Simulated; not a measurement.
Relaxation of a periodic cell of 17 atoms, LiMg8O8 (host MgO, host structure Fm-3m, interstitial Li), cell charge +1, to a largest force component of 0.03 eV/Å in at most 60 steps.

Method: DFT LDA, scalar-relativistic, plane waves, PAW. Settings: PAW set soft_1, cutoff 420 eV, k mesh 2x2x2, fermi-dirac smearing 0.02 eV, no spin polarisation.

```xyz
17
Lattice="0.0000 4.1948 4.1948 4.1948 0.0000 4.1948 4.1948 4.1948 0.0000" Properties=species:S:1:pos:R:3:forces:R:3
Mg 0.000 0.000 0.000 2.37 -2.19 -2.35
O 2.097 2.097 2.097 -0.04 0.06 0.04
Mg 2.097 2.097 0.000 0.41 -0.46 0.52
O 4.195 4.195 2.097 -0.78 0.70 -0.62
Mg 2.097 0.000 2.097 0.45 0.51 -0.46
O 4.195 2.097 4.195 -0.85 -0.76 0.84
Mg 4.195 2.097 2.097 -0.52 -0.46 -0.41
O 6.292 4.195 4.195 0.60 0.68 0.76
Mg 0.000 2.097 2.097 2.95 2.73 2.52
O 2.097 4.195 4.195 -0.03 -0.04 -0.06
Mg 2.097 4.195 2.097 -3.27 -3.56 3.30
O 4.195 6.292 4.195 0.04 0.03 -0.04
Mg 2.097 2.097 4.195 -2.57 2.80 -3.01
O 4.195 4.195 6.292 0.06 -0.04 0.03
Mg 4.195 4.195 4.195 -0.47 0.41 0.46
O 6.292 6.292 6.292 0.38 -0.45 -0.39
Li 7.250 5.241 5.324 1.26 0.03 -1.13
```

**Question.** Where does it end, and by what steps?

**Answer.** The run converged. Limits of this set-up: coarse k mesh, PAW files made for another functional, charged cell in a uniform background, uncorrected. After 4 steps the energy has fallen by 1.783 eV; Mg11 moved furthest, 0.17 Å.

```tsv
step	energy less start (eV)	largest force component (eV/Å)	accepted
0	0.0000	3.561	yes
1	-1.1218	2.260	yes
2	-1.7337	0.567	yes
3	-1.7818	0.054	yes
4	-1.7826	0.012	yes
```

```xyz
17
Lattice="0.0000 4.1948 4.1948 4.1948 0.0000 4.1948 4.1948 4.1948 0.0000" Properties=species:S:1:pos:R:3
Mg 0.089 -0.095 -0.090
O 2.093 2.096 2.101
Mg 2.092 2.098 0.004
O 4.166 4.218 2.079
Mg 2.092 -0.001 2.103
O 4.166 2.074 4.223
Mg 4.190 2.098 2.103
O 6.310 4.218 4.223
Mg 0.089 2.192 2.197
O 2.093 4.196 4.200
Mg 1.998 4.100 2.197
O 4.189 6.291 4.200
Mg 1.998 2.192 4.105
O 4.189 4.196 6.296
Mg 4.190 4.194 4.199
O 6.310 6.269 6.274
Li 7.335 5.243 5.248
```

Whether the end is a true minimum wasn't checked by a vibrational analysis.

Run time: 20 s on 1 thread of Arm Neoverse V1, with other jobs on the host, peak memory 0.39 GiB.
